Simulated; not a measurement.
**Al₂O₃: a line through an energy map**

How does the energy of Al2O3 (R-3, No. 148; 10 atoms in the cell) vary with lattice constant a (and b), at lattice constant c = 12.23 Å?

Program: an electronic-structure code. Level of theory: DFT LDA, scalar-relativistic, plane waves, PAW. These are calculated values, not measurements.

16 further runs of the same task are left out: 16 set aside as unsound or not needed. Runs told in other sessions of the task aren't counted.

## 1. The structure to begin with

It takes space group R-3 (No. 148, trigonal). Conventional cell: a = 4.771 Å, b = 4.771 Å, c = 13.293 Å, α = 90.00°, β = 90.00°, γ = 120.00°. Al (site symmetry -3) is surrounded by 6 O at 1.90 Å. Al (site symmetry 3) is surrounded by 6 O at 1.82 to 1.99 Å. O (site symmetry 1) has 4 Al at 1.82 to 1.99 Å in its first shell of neighbours.

As a file:

```cif
data_structure
_symmetry_space_group_name_H-M 'P 1'
_symmetry_Int_Tables_number 1
_cell_length_a 5.2174
_cell_length_b 5.2174
_cell_length_c 5.2174
_cell_angle_alpha 54.414
_cell_angle_beta 54.414
_cell_angle_gamma 54.414
_cell_volume 87.34
loop_
_atom_site_label
_atom_site_type_symbol
_atom_site_fract_x
_atom_site_fract_y
_atom_site_fract_z
_atom_site_occupancy
Al1 Al 0.00000 0.00000 0.00000 1
Al2 Al 0.50000 0.50000 0.50000 1
Al3 Al 0.69356 0.69356 0.69356 1
Al4 Al 0.30644 0.30644 0.30644 1
O1 O 0.39547 0.10873 0.72082 1
O2 O 0.89127 0.27918 0.60453 1
O3 O 0.27918 0.60453 0.89127 1
O4 O 0.72082 0.39547 0.10873 1
O5 O 0.10873 0.72082 0.39547 1
O6 O 0.60453 0.89127 0.27918 1
```

It goes back to an entry of the Materials Project, which need not be the stable form.

This cell was relaxed beforehand with the same method: volume 8.73 Å³/atom, gap on the mesh 6.18 eV.

## 2. Plan of the line

The energy is mapped over the lattice constants a and c of the conventional cell.

The axes are (1) lattice constant a (and b): 7 values from 4.628 to 4.914 Å; (2) lattice constant c: 7 values from 11.70 to 14.89 Å.

Nothing else is relaxed (fractional coordinates fixed). Energies count from the relaxed crystal. Points are written as (first, second).

## 3. The run at (4.628 Å, 12.23 Å)

Contents of input.yaml:

```yaml
crystal:
  lattice:
    - [2.31385, 1.3359019204, 4.0765333333]
    - [-2.31385, 1.3359019204, 4.0765333333]
    - [0.0, -2.6718038407, 4.0765333334]
  atoms:
    - { symbol: Al, position: [0.0, 0.0, 0.0] }
    - { symbol: Al, position: [0.5, 0.5, 0.5] }
    - { symbol: Al, position: [0.6935566717, 0.6935566717, 0.6935566717] }
    - { symbol: Al, position: [0.3064433283, 0.3064433283, 0.3064433283] }
    - { symbol: O, position: [0.3954650873, 0.1087328696, 0.7208154607] }
    - { symbol: O, position: [0.8912671304, 0.2791845393, 0.6045349127] }
    - { symbol: O, position: [0.2791845393, 0.6045349127, 0.8912671304] }
    - { symbol: O, position: [0.7208154607, 0.3954650873, 0.1087328696] }
    - { symbol: O, position: [0.1087328696, 0.7208154607, 0.3954650873] }
    - { symbol: O, position: [0.6045349127, 0.8912671304, 0.2791845393] }
basis:
  ecutwfc: 520.0
kpoints:
  mp_grid: { grid: [6, 6, 6] }
hamiltonian:
  xc: lda
  pseudopotentials: { kind: paw, paw: { folder: soft_1 } }
scf:
  occupations: { method: gaussian, width: 0.05 }
output:
  forces: true
  stress: true
  eigenvalues: true
  write_density: true
  write_potential: true
  elf: true
  volumetric_format: npy
```

Started as:

```sh
dft run input.yaml --threads 2 --pin off --max-ram 4096MiB --backend cpu --events-out ev --progress --plain --runs-dir out
```

The log of the run:

```text
Warning: <dir> the record states the generating functional pbe (its physics header spells it `PBE`), which answers neither for hamiltonian.xc's functional nor for the lda family's — results may be inconsistent (PPs are generated against a specific XC)
Warning: <dir> the record states the generating functional pbe (its physics header spells it `PBE`), which answers neither for hamiltonian.xc's functional nor for the lda family's — results may be inconsistent (PPs are generated against a specific XC)
Warning: RAYON_NUM_THREADS=2 ignored (pool sized by the plan → 2); use --threads N
Engine: dft, aarch64-unknown-linux-gnu
Pseudopotentials: kind: paw
Pseudopotential: Al, paw, valence charge 3, recommended cutoff 420 eV (normal), <dir>
Pseudopotential: O, paw, valence charge 6, recommended cutoff 420 eV (normal), <dir>
Functional definition: SPW92
  exchange = slater_x
  correlation = pw_c
Crystal: 10 atoms, lattice volume = 75.605 Å³
Basis set: ecut = 520 eV, 2019 PW (Γ)
Bands: 34, of which v1, the nominal top of the filled ones, is band 24 counted from 1 (23 counted from 0)
Symmetry: 6 space group operations
Space group: R-3 (ITA 148), of the structure as read, at distance tolerance 4.2e-5 Å
k-points: 40 of 216
Non-local potential: Al, projectors of the file, l = 0: 2, l = 1: 2, l = 2: 1
Non-local potential: O, projectors of the file, l = 0: 2, l = 1: 2, l = 2: 1
PAW form: soft (Blöchl's): semilocal exchange-correlation on the pseudo side does not see the compensation charge
PAW frozen core: Al, regenerated for the run's functional, and the local potential with it (the file was generated under x = pbe(κ = 0.804, μ = 0.2195149727645171), c = pbe(β = 0.06672455060314922))
PAW frozen core: O, regenerated for the run's functional, and the local potential with it (the file was generated under x = pbe(κ = 0.804, μ = 0.2195149727645171), c = pbe(β = 0.06672455060314922))
PAW one-centre angular grid: Al, 110 points (default); XC on 64 Gauss nodes
PAW one-centre angular grid: O, 110 points (default); XC on 64 Gauss nodes
Initial density: superposition of atomic densities (chi_scale 0.1, normalization cell, long waves kept (reshape's long-wave potential 0.00 eV rms))
Initial wavefunctions: pseudopotential atomic-orbital guess
Functional: x = slater, c = lda
SCF iter   1: F=—  HF=-5402.593618 eV  |F-HF|=—  |Δ(HF+E_count)|=         —  Δρ=1.46e-1  dr2=1.43e1  ethr=3.10e-3  ⟨swp⟩=7.3  Hψ=7113  notcnv=0  defer=10
preconditioner: auto → none  [insulator: Δε(μ)=8.915 eV  Ē_g=20.146 eV  σ=0.050 eV  W_gap=1.00  n_scr=14 (ndim 8)  ℏωp=29.6 eV  f_vac=0.000  D(μ)=0.00/eV (n_scr^D=0)  ε∞_Penn≈3.2]
SCF iter   2: F=—  HF=-5397.938595 eV  |F-HF|=—  |Δ(HF+E_count)|=    4.66e0  Δρ=6.25e-2  dr2=1.11e0  ethr=3.10e-3  ⟨swp⟩=4.1  Hψ=3693  notcnv=0  defer=153
SCF iter   3: F=—  HF=-5397.548939 eV  |F-HF|=—  |Δ(HF+E_count)|=   3.90e-1  Δρ=1.93e-2  dr2=1.31e-1  ethr=2.30e-3  ⟨swp⟩=2.3  Hψ=2381  notcnv=0  defer=153
SCF iter   4: F=—  HF=-5397.504046 eV  |F-HF|=—  |Δ(HF+E_count)|=   4.49e-2  Δρ=3.42e-3  dr2=7.62e-3  ethr=2.73e-4  ⟨swp⟩=2.2  Hψ=1789  notcnv=0  defer=153
SCF iter   5: F=—  HF=-5397.501177 eV  |F-HF|=—  |Δ(HF+E_count)|=   2.87e-3  Δρ=4.09e-4  dr2=4.16e-5  ethr=1.59e-5  ⟨swp⟩=2.0  Hψ=1925  notcnv=0  defer=153
SCF iter   6: F=—  HF=-5397.501182 eV  |F-HF|=—  |Δ(HF+E_count)|=   4.92e-6  Δρ=1.09e-4  dr2=4.02e-6  ethr=8.67e-8  ⟨swp⟩=2.0  Hψ=2222  notcnv=0  defer=153
SCF iter   7: F=—  HF=-5397.501181 eV  |F-HF|=—  |Δ(HF+E_count)|=   7.48e-7  Δρ=1.87e-5  dr2=1.38e-7  ethr=8.38e-9  ⟨swp⟩=2.0  Hψ=1925  notcnv=0  defer=153
SCF iter   8: F=-5397.501181 eV  HF=-5397.501181 eV  |F-HF|=2.31e-10  |Δ(HF+E_count)|=   2.73e-8  Δρ=3.47e-6  dr2=2.46e-9  ethr=2.08e-10  ⟨swp⟩=17.8  Hψ=10987  notcnv=0
SCF 1 converged in 8 iterations: F = -5397.501181 eV  dr2 = 2.46e-9
SCF converged after 8 iterations
Free energy (F): -5397.501181 eV
Harris-Foulkes:  -5397.501181 eV  (|F-HF|=2.31e-10)
Internal energy: -5397.501181 eV  (E = F + TS)
E sigma→0 (E₀):  -5397.501181 eV
Fermi energy:    12.757237 eV
--- Per-component energies (eV) ---
  E_band       = 98.691555
  E_kinetic    = 1168.159072
  E_local      = -1960.332936  (includes V_loc(G=0)·N_el)
  E_nonlocal   = 376.265155
  E_hartree    = 749.076839
  E_xc         = -592.537565
  E_vxc        = -687.213620  (∫ρ·V_xc dr)
  E_paw        = -2703.921345  (= ΣΔE_a)
  E_vpaw       = -296.342100  (= ΣTr[D̂ρ^β])
  E_aug_tail   = 0.001369  (compensation charges beyond the density's cutoff)
  E_ewald      = -2435.016166
  E_core_change = 0.804395  (= ΣΔE_core)
  E_smearing   = -0.000000  (= −TS)
  E_closure    = -0.000000  (closes the sum)
  Σ components = -5397.501181   (vs F -5397.501181, Δ=0.00e0)
--- Forces (eV/Å), atoms counted from 1 ---
  atom   1  Al     0.00000000     0.00000000     0.00000000
  atom   2  Al     0.00000000     0.00000000     0.00000000
  atom   3  Al     0.00000000     0.00000000     0.97166082
  atom   4  Al     0.00000000    -0.00000000    -0.97166082
  atom   5  O     -0.15031105    -0.37862477     1.31359327
  atom   6  O      0.25274315    -0.31948558    -1.31359327
  atom   7  O     -0.40305420    -0.05913920    -1.31359327
  atom   8  O      0.40305420     0.05913920     1.31359327
  atom   9  O     -0.25274315     0.31948558     1.31359327
  atom  10  O      0.15031105     0.37862477    -1.31359327
  max |Σ_I F_I| component: 2.22e-16 eV/Å
--- Stress (GPa, compression-positive) ---
       38.354068      -0.000000      -0.000000
        0.000000      38.354068       0.000000
       -0.000000       0.000000      56.928347
  P = ⅓ Tr σ = 44.5455 GPa (445.455 kbar)
--- Band table (eV; the first three rows and the last of 40) ---
  k-point 0: bands = ["-11.5054", "-8.0890", "-7.9560", "-7.9560", "-7.9356", "-7.9356", "1.3864", "2.5036", "2.7276", "2.7276", "3.0509", "3.3436", "3.3436", "5.3959", "5.4780", "7.0420", "7.0420", "7.7544", "7.7544", "7.7876", "7.7876", "8.5802", "8.5802", "9.0463", "16.4681", "18.4096", "20.6053", "21.4232", "22.2834", "22.2834", "22.5293", "22.5293", "23.1931", "23.7627"]
  k-point 1: bands = ["-11.3383", "-8.4502", "-8.1811", "-8.0501", "-7.7879", "-7.7271", "1.4460", "2.2129", "2.6212", "2.7241", "3.1983", "3.7611", "3.9283", "5.7021", "5.9873", "6.5841", "6.8055", "7.2610", "7.5990", "7.7359", "7.8203", "8.3175", "8.5699", "9.0240", "17.0111", "18.7987", "20.3478", "20.9497", "21.6389", "22.0742", "22.3525", "22.7018", "22.8380", "23.8013"]
  k-point 2: bands = ["-10.8649", "-9.1992", "-8.3613", "-8.0535", "-7.7388", "-7.6242", "1.5140", "1.8513", "2.9131", "3.0451", "3.3892", "4.5173", "4.9486", "5.8401", "5.9053", "6.0345", "6.7690", "6.8563", "7.0533", "7.6317", "7.8142", "7.9935", "8.5108", "8.8642", "18.0754", "19.0915", "20.0260", "20.6252", "20.8150", "21.4128", "21.8878", "22.3904", "22.4349", "23.0653"]
  k-point 39: bands = ["-10.8908", "-9.1898", "-8.0920", "-8.0920", "-7.8455", "-7.8455", "1.8326", "2.7056", "3.4360", "3.4360", "3.6445", "3.6445", "4.6624", "5.4788", "5.6787", "6.5471", "6.5635", "6.5635", "7.1152", "7.1152", "7.4931", "7.4931", "8.5089", "8.5089", "17.7926", "18.5793", "20.5175", "21.3700", "22.4214", "22.4214", "22.6280", "22.6280", "22.6932", "23.3145"]
```

It took 12 s on 2 threads of Arm Neoverse N1, shared host; peak memory 0.4 GiB.

The maps below are laid out on this run's own conventional cell (a, b, c = 4.628, 4.628, 12.230 Å).

Density in a lattice plane of the grid's cell (edges 4.63 and 12.23 Å, at 0.000 of the third edge), which holds Al and O.

Ten even steps from ' ' (0.04 e/Å³) to '@' (8.05 e/Å³):
```
            ==++..  
            ==++..  
                    
      ....          
    ..##%%..        
      ::--          
              ..    
            ==@@--  
            ..--..  
                    
    ..--..          
    --@@==          
      ..            
            --::    
          ..%%##..  
            ....    
                    
    ..++==          
    ..++==          
                    
```
Columns run along the first of these edges and rows up along the second, over one cell in 10 and 20 even steps from the bottom left corner. Atoms in the plane (fractional): Al at (0.00, 0.00), Al at (0.00, 0.50), Al at (1.00, 0.31), Al at (1.00, 0.69), O at (0.69, 0.59), O at (0.37, 0.74), O at (0.63, 0.26), O at (0.31, 0.41).

ELF in the same plane.

Ten even steps from ' ' (0.01) to '@' (0.86):
```
    ..  ..##%%##@@++
        ..%%%%%%@@==
          ..**##--  
  ..**@@@@**        
  ++@@****@@::      
....%%@@@@##..      
      ..::..**%%%%--
......    ##%%--@@**
          ++@@@@@@++
..  ::--..  ..--::  
  ++@@@@@@++        
..**@@--%%##    ....
  --%%%%**..::..    
..      ..##@@@@%%..
        ::@@****@@++
          **@@@@**..
    --##**..        
  ==@@%%%%%%..      
  ++@@##%%##..  ..  
..  --++==..==++--  
```
Columns run along the first of these edges and rows up along the second, over one cell in 10 and 20 even steps from the bottom left corner. Atoms in the plane (fractional): Al at (0.00, 0.00), Al at (0.00, 0.50), Al at (1.00, 0.31), Al at (1.00, 0.69), O at (0.69, 0.59), O at (0.37, 0.74), O at (0.63, 0.26), O at (0.31, 0.41).

Both are smooth fields of the valence electrons: close to the nuclei they are not physical.

The highest ELF values outside the cores: 0.87 on the O–Al line, 0.7 Å from O; 0.86 beside O, off the lines to its neighbours, 0.7 Å from O; 0.83 in the shell around O, 0.6 Å from O.

Energy on the map's scale: 160 meV/atom.

## 4. Point (4.675 Å, 12.23 Å)

input.yaml: that of step 3 with these lines changed.

```diff
@@ -2,5 +2,5 @@
   lattice:
-    - [2.31385, 1.3359019204, 4.0765333333]
-    - [-2.31385, 1.3359019204, 4.0765333333]
-    - [0.0, -2.6718038407, 4.0765333334]
+    - [2.3377, 1.3496717243, 4.0765333333]
+    - [-2.3377, 1.3496717243, 4.0765333333]
+    - [0.0, -2.6993434485, 4.0765333334]
   atoms:
@@ -29,5 +29 @@
   eigenvalues: true
-  write_density: true
-  write_potential: true
-  elf: true
-  volumetric_format: npy
```

Started as:

```sh
dft run input.yaml --threads 2 --pin off --max-ram 4096MiB --backend cpu --events-out ev --progress --plain --runs-dir out
```

The log of the run, cut to the lines that bear on the results:

```text
Warning: <dir> the record states the generating functional pbe (its physics header spells it `PBE`), which answers neither for hamiltonian.xc's functional nor for the lda family's — results may be inconsistent (PPs are generated against a specific XC)
[...]
Warning: RAYON_NUM_THREADS=2 ignored (pool sized by the plan → 2); use --threads N
[...]
[... 4 set-up lines as earlier in the session ...]
[...]
Crystal: 10 atoms, lattice volume = 77.172 Å³
Basis set: ecut = 520 eV, 2073 PW (Γ)
Bands: 34, of which v1, the nominal top of the filled ones, is band 24 counted from 1 (23 counted from 0)
[... 1 set-up line as earlier in the session ...]
Space group: R-3 (ITA 148), of the structure as read, at distance tolerance 4.3e-5 Å
k-points: 40 of 216
[...]
SCF iter   1: F=—  HF=-5402.705068 eV  |F-HF|=—  |Δ(HF+E_count)|=         —  Δρ=1.42e-1  dr2=1.39e1  ethr=3.10e-3  ⟨swp⟩=7.3  Hψ=7097  notcnv=0  defer=11
[...]
SCF iter   8: F=-5397.826368 eV  HF=-5397.826368 eV  |F-HF|=9.55e-11  |Δ(HF+E_count)|=   3.65e-8  Δρ=3.58e-6  dr2=2.60e-9  ethr=2.08e-10  ⟨swp⟩=12.8  Hψ=6771  notcnv=0
[...]
SCF converged after 8 iterations
Free energy (F): -5397.826368 eV
[...]
E sigma→0 (E₀):  -5397.826368 eV
Fermi energy:    12.351495 eV
[...]
--- Forces (eV/Å), atoms counted from 1 ---
  atom   1  Al    -0.00000000     0.00000000     0.00000000
  atom   2  Al     0.00000000     0.00000000     0.00000000
  atom   3  Al     0.00000000     0.00000000     1.08174636
  atom   4  Al    -0.00000000    -0.00000000    -1.08174636
  atom   5  O     -0.12440569    -0.28089985     1.15761488
  atom   6  O      0.18106357    -0.24818841    -1.15761488
  atom   7  O     -0.30546925    -0.03271144    -1.15761488
  atom   8  O      0.30546925     0.03271144     1.15761488
[...]
--- Stress (GPa, compression-positive) ---
       28.321690      -0.000000      -0.000000
        0.000000      28.321690       0.000000
       -0.000000       0.000000      52.078298
  P = ⅓ Tr σ = 36.2406 GPa (362.406 kbar)
--- Band table (eV; the first three rows and the last of 40) ---
[...]
```

It took 9.6 s on 2 threads of Arm Neoverse N1, shared host; peak memory 0.39 GiB.

That is 128 meV/atom from the zero.

## 5. Point (4.723 Å, 12.23 Å)

input.yaml: that of step 4 with these lines changed.

```diff
@@ -2,5 +2,5 @@
   lattice:
-    - [2.3377, 1.3496717243, 4.0765333333]
-    - [-2.3377, 1.3496717243, 4.0765333333]
-    - [0.0, -2.6993434485, 4.0765333334]
+    - [2.36155, 1.3634415283, 4.0765333333]
+    - [-2.36155, 1.3634415283, 4.0765333333]
+    - [0.0, -2.7268830564, 4.0765333334]
   atoms:
```

Started as:

```sh
dft run input.yaml --threads 2 --pin off --max-ram 4096MiB --backend cpu --events-out ev --progress --plain --runs-dir out
```

The log of the run, cut to the lines that bear on the results:

```text
[...]
SCF converged after 8 iterations
Free energy (F): -5398.060002 eV
[...]
E sigma→0 (E₀):  -5398.060002 eV
Fermi energy:    11.953989 eV
[...]
--- Forces (eV/Å), atoms counted from 1 ---
  atom   1  Al     0.00000000     0.00000000     0.00000000
  atom   2  Al     0.00000000     0.00000000     0.00000000
  atom   3  Al    -0.00000000     0.00000000     1.17832741
  atom   4  Al     0.00000000    -0.00000000    -1.17832741
  atom   5  O     -0.10489338    -0.18748032     1.01185894
  atom   6  O      0.10991602    -0.18458049    -1.01185894
  atom   7  O     -0.21480941    -0.00289982    -1.01185894
  atom   8  O      0.21480941     0.00289982     1.01185894
[...]
--- Stress (GPa, compression-positive) ---
       19.130725      -0.000000      -0.000000
        0.000000      19.130725       0.000000
       -0.000000       0.000000      47.625312
  P = ⅓ Tr σ = 28.6289 GPa (286.289 kbar)
--- Band table (eV; the first three rows and the last of 40) ---
[...]
```

It took 9.9 s on 2 threads of Arm Neoverse N1, shared host; peak memory 0.4 GiB.

That is 104 meV/atom from the zero.

## 6. A run with other settings

input.yaml: that of step 5 with these lines changed.

```diff
@@ -23,7 +23,9 @@
   pseudopotentials: { kind: paw, paw: { folder: soft_1 } }
+  hubbard: { sites: [{ species: O, l: p, u_eff: 40.0 }] }
 scf:
   occupations: { method: gaussian, width: 0.05 }
+  max_iter: 100
 output:
   forces: true
+  eigenvalues: true
   stress: true
-  eigenvalues: true
```

Started as:

```sh
dft run input.yaml --threads 2 --pin off --max-ram 4096MiB --backend cpu --events-out ev --progress --plain --runs-dir out
```

The log of the run, cut to the lines that bear on the results:

```text
Warning: <dir> the record states the generating functional pbe (its physics header spells it `PBE`), which answers neither for hamiltonian.xc's functional nor for the lda family's — results may be inconsistent (PPs are generated against a specific XC)
[...]
Warning: RAYON_NUM_THREADS=2 ignored (pool sized by the plan → 2); use --threads N
Al: projections on atomic orbitals take those of the free atom [Ne] 3s2 3p1, of charge +0.00 (hamiltonian.pseudopotentials.projection_atoms); the dataset's partial waves leave at most 3.3e-8 of an orbital's norm unspanned inside its sphere
O: projections on atomic orbitals take those of the free atom [He] 2s2 2p4, of charge +0.00 (hamiltonian.pseudopotentials.projection_atoms); the dataset's partial waves leave at most 1.9e-8 of an orbital's norm unspanned inside its sphere
[...]
[... 3 set-up lines as earlier in the session ...]
[...]
SCF iter   7: F=-5336.284032 eV  HF=-5336.284032 eV  |F-HF|=2.36e-9  |Δ(HF+E_count)|=   3.24e-7  Δρ=9.22e-6  dr2=4.24e-8  ethr=2.08e-10  ⟨swp⟩=13.9  Hψ=8111  notcnv=0
[...]
SCF converged after 7 iterations
Free energy (F): -5336.284032 eV
[...]
E sigma→0 (E₀):  -5336.284032 eV
Fermi energy:    5.910100 eV
[...]
--- Forces (eV/Å), atoms counted from 1 ---
  atom   1  Al     0.00000000     0.00000000     0.00000000
  atom   2  Al     0.00000000     0.00000000    -0.00000000
  atom   3  Al     0.00000000     0.00000000     2.63578504
  atom   4  Al    -0.00000000    -0.00000000    -2.63578504
  atom   5  O      0.19005297     1.04072405    -1.45036788
  atom   6  O     -0.80626698     0.68495272     1.45036788
  atom   7  O      0.99631995     0.35577132     1.45036788
  atom   8  O     -0.99631995    -0.35577132    -1.45036788
[...]
--- Stress (GPa, compression-positive) ---
      -17.220116      -0.000000      -0.000000
        0.000000     -17.220116       0.000000
        0.000000       0.000000      22.649380
  P = ⅓ Tr σ = -3.9303 GPa (-39.303 kbar)
--- Band table (eV; the first three rows and the last of 40) ---
[...]
Occupation matrices written to <dir>
```

Wall time 13 s (2 threads of Arm Neoverse N1, shared host); peak memory 0.46 GiB.

## 7. Checking the result

The run converged and reported no error, with warnings (pseudo functional mismatch). It gives a pressure of -4 GPa, far from the sound run.

In the input, hamiltonian.hubbard.sites is [{species: O, l: p, u_eff: 40.0}]. The Hubbard parameter is far from any physical value.

The way back: delete hamiltonian.hubbard.sites.

```csv
run,ending,energy change,pressure (GPa),gap (eV),force (eV/Å),cycles,time
step 5,converged,0,28.6,6.72,1.18,8,9.9 s
altered,converged,+6.18 eV/atom (Hubbard term changed: no physical gain or loss),-3.9,20.88,2.64,7,13 s
```

Changing the Hubbard U moves the energy by +6.18 eV/atom, and the pressure goes from 28.6 to -3.9 GPa, the gap on the mesh goes from 6.72 to 20.88 eV and the largest force goes from 1.18 to 2.64 eV/Å. The U term adds an energy of its own, so the shift says nothing about which run is better. U shifts the shell's levels, filled ones down and empty ones up, which widens the gap here. Cost: 7 SCF cycles against 8.

(Part 1 of 2 ends here.)
